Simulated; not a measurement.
# YSc3O6: properties of a relaxed candidate, part 2 of 2

This session takes a relaxed cell of YSc3O6 and sets out to get its elastic tensor and locate the band edges and the effective masses.

DFT PBE, scalar-relativistic, plane waves, PAW. Earlier steps stand in the parts before.

## 3. Seeking the band edges over the whole zone

Input file input.yaml:

```yaml
crystal:
  lattice:
    - [2.7364274149, 1.5798771046, 4.8251181798]
    - [-2.7364274149, 1.5798771046, 4.8251181798]
    - [0.0, -3.1597542093, 4.8251181798]
  atoms:
    - { symbol: "Y", position: [0.6361802558, 0.6361802558, 0.6361802558] }
    - { symbol: Sc, position: [0.3569625287, 0.3569625287, 0.3569625287] }
    - { symbol: Sc, position: [0.1451012568, 0.1451012568, 0.1451012568] }
    - { symbol: Sc, position: [0.8531278866, 0.8531278866, 0.8531278866] }
    - { symbol: O, position: [0.9768722503, 0.553450409, 0.2198536673] }
    - { symbol: O, position: [0.7454016451, 0.0623402407, 0.4507098597] }
    - { symbol: O, position: [0.4507098597, 0.7454016451, 0.0623402407] }
    - { symbol: O, position: [0.553450409, 0.2198536673, 0.9768722503] }
    - { symbol: O, position: [0.2198536673, 0.9768722503, 0.553450409] }
    - { symbol: O, position: [0.0623402407, 0.4507098597, 0.7454016451] }
basis:
  ecutwfc: 420
kpoints:
  mp_grid: { grid: [6, 6, 6] }
  band_path: { path: [VBM, CBM], npoints: 2 }
hamiltonian:
  xc: pbe
scf:
  occupations: { method: gaussian, width: 0.02 }
output:
  forces: false
  stress: false
  eigenvalues: true
checkpoint:
  read: start.run
  write: ck
  compress: false
  write_wavefunctions: false
  write_every: 100000
```

The run is started by

```console
> dft run input.yaml --threads 4 --pin off --max-ram 8192MiB --backend cpu --events-out ev --progress --plain --runs-dir out
```

What it wrote, cut to the lines that bear on the results:

```text
[...]
SCF converged after 2 iterations
Free energy (F): -13680.953179 eV
[...]
E sigma→0 (E₀):  -13680.953179 eV
Fermi energy:    10.402476 eV
[...]
--- Band table (eV; the first three rows and the last of 40) ---
[...]
```

Wall time 19 s (4 threads of Intel Xeon 6975P-C (Granite Rapids), shared host); peak memory 0.57 GiB.

start.run is the saved state of the run that this one goes on from.

## 4. Eigenvalues a small step from each edge

Edit input.yaml of step 3 so:

```diff
@@ -20,3 +20,2 @@
   mp_grid: { grid: [6, 6, 6] }
-  band_path: { path: [VBM, CBM], npoints: 2 }
 hamiltonian:
@@ -29,2 +28,35 @@
   eigenvalues: true
+  eigenstates:
+    kpoints:
+      - [0.0, 0.0, 0.5]
+      - [0.008710319, -0.008710319, 0.5]
+      - [-0.008710319, 0.008710319, 0.5]
+      - [0.005028905, 0.005028905, 0.48994219]
+      - [-0.005028905, -0.005028905, 0.51005781]
+      - [0.015358828, 0.015358828, 0.515358828]
+      - [-0.015358828, -0.015358828, 0.484641172]
+      - [0.009715098, -0.002603153, 0.492888054]
+      - [-0.009715098, 0.002603153, 0.507111946]
+      - [0.017019457, 0.004701206, 0.510860332]
+      - [-0.017019457, -0.004701206, 0.489139668]
+      - [0.014416304, 0.014416304, 0.503748386]
+      - [-0.014416304, -0.014416304, 0.496251614]
+      - [0.016799768, 0.006741958, 0.503060544]
+      - [-0.016799768, -0.006741958, 0.496939456]
+      - [0.046875, 0.401042, -0.182292]
+      - [0.055585319, 0.392331681, -0.182292]
+      - [0.038164681, 0.409752319, -0.182292]
+      - [0.051903905, 0.406070905, -0.19234981]
+      - [0.041846095, 0.396013095, -0.17223419]
+      - [0.062233828, 0.416400828, -0.166933172]
+      - [0.031516172, 0.385683172, -0.197650828]
+      - [0.056590098, 0.398438847, -0.189403946]
+      - [0.037159902, 0.403645153, -0.175180054]
+      - [0.063894457, 0.405743206, -0.171431668]
+      - [0.029855543, 0.396340794, -0.193152332]
+      - [0.061291304, 0.415458304, -0.178543614]
+      - [0.032458696, 0.386625696, -0.186040386]
+      - [0.063674768, 0.407783958, -0.179231456]
+      - [0.030075232, 0.394300042, -0.185352544]
+    e_range: [-5.803934, 5.803934]
 checkpoint:
```

The run is started by

```console
> dft run input.yaml --threads 4 --pin off --max-ram 8192MiB --backend cpu --events-out ev --progress --plain --runs-dir out
```

What it wrote, cut to the lines that bear on the results:

```text
Warning: checkpoint.read: basis.xc_grid differs: saved 2, current 1 (points along each axis for each point of the dense box; where the key is left out runs that use forces, runs that use the stress, dielectric runs by a finite field, finite-displacement phonons, runs of [...]
Warning: RAYON_NUM_THREADS=4 ignored (pool sized by the plan → 4); use --threads N
[...]
Pseudopotentials: kind: paw
Pseudopotential: Y, paw, valence charge 11, recommended cutoff 420 eV (normal), Y.paw
Pseudopotential: Sc, paw, valence charge 11, recommended cutoff 420 eV (normal), Sc.paw
Pseudopotential: O, paw, valence charge 6, recommended cutoff 420 eV (normal), O.paw
Functional definition: PBE
[...]
Crystal: 10 atoms, lattice volume = 125.160 Å³
Basis set: ecut = 420 eV, 2441 PW (Γ)
Bands: 50, of which v1, the nominal top of the filled ones, is band 40 counted from 1 (39 counted from 0)
Symmetry: 3 space group operations
Space group: R3 (ITA 146), of the structure as read, at distance tolerance 5.0e-5 Å
k-points: 40 of 216 (time reversal used)
[...]
SCF iter   1: F=—  HF=-13680.953180 eV  |F-HF|=—  |Δ(HF+E_count)|=         —  Δρ=3.53e-6  dr2=1.97e-8  ethr=9.69e-9  ⟨swp⟩=4.8  Hψ=14038  notcnv=0
[...]
SCF iter   2: F=-13680.953179 eV  HF=-13680.953179 eV  |F-HF|=1.36e-8  |Δ(HF+E_count)|=   4.90e-7  Δρ=2.28e-6  dr2=9.14e-9  ethr=2.46e-11  ⟨swp⟩=5.5  Hψ=4714  notcnv=0
[...]
NSCF: frozen V_eff on 30 k-points
SCF converged after 2 iterations
Free energy (F): -13680.953179 eV
[...]
E sigma→0 (E₀):  -13680.953179 eV
Fermi energy:    10.402476 eV
[...]
--- Band table (eV; the first three rows and the last of 40) ---
[...]
```

Run time: 4.7 s. Hardware: 4 threads of Intel Xeon 6975P-C (Granite Rapids), shared host; peak memory 0.57 GiB.

The search puts the valence top at k = (0.000, 0.000, 0.500) and the conduction bottom at (0.047, 0.401, -0.182), 4.30 eV apart.

Effective masses from the curvature, by central differences over 0.02 1/Å, in electron masses along Cartesian directions (n/a: flat, of the wrong sign, or not an extremum):

```tsv
carrier	band	x	y	z	[110]	[101]	[011]	[111]
hole	40	1.50	7.25	1.83	1.94	2.03	1.94	1.78
electron	41	1.91	1.36	9.38	2.28	2.16	3.77	3.12
```

## 5. Results

What follows sums up all 2 parts.

| quantity | value |
| --- | --- |
| C11, C12, C44 (relaxed-ion) | 290, 139, 76 GPa |
| C33, C13, C66 (relaxed-ion) | 215, 98, 75 GPa |
| B, G, E (Hill) (relaxed-ion) | 160, 75, 194 GPa |
| Poisson ratio (relaxed-ion) | 0.30 |
| Debye temperature | 601 K |
| largest piezoelectric component e, in size (relaxed-ion) | 1.11 C/m² |
| gap over the zone | 4.30 eV, indirect |
| valence top, conduction bottom (fractional k) | (0.000, 0.000, 0.500), (0.047, 0.401, -0.182) |
| hole masses | 1.50 to 7.25 m0 along the directions sampled |
| electron masses | 1.36 to 9.38 m0 along the directions sampled |

**Reading.** The tensor is positive definite (least eigenvalue 62 GPa), so the crystal resists every homogeneous strain. B/G = 2.13 lies over 1.75, which by Pugh's rule of thumb suggests ductile behaviour (a rule drawn from metals; insulators like this are brittle in practice); Young's modulus ranges from about 164 to 232 GPa with direction. Lacking a centre of inversion, it is piezoelectric, with |d| up to 5.5 pC/N. Electron masses come out at 1.36 to 9.38 and hole masses at 1.50 to 7.25 m0. These cover the sampled directions only.
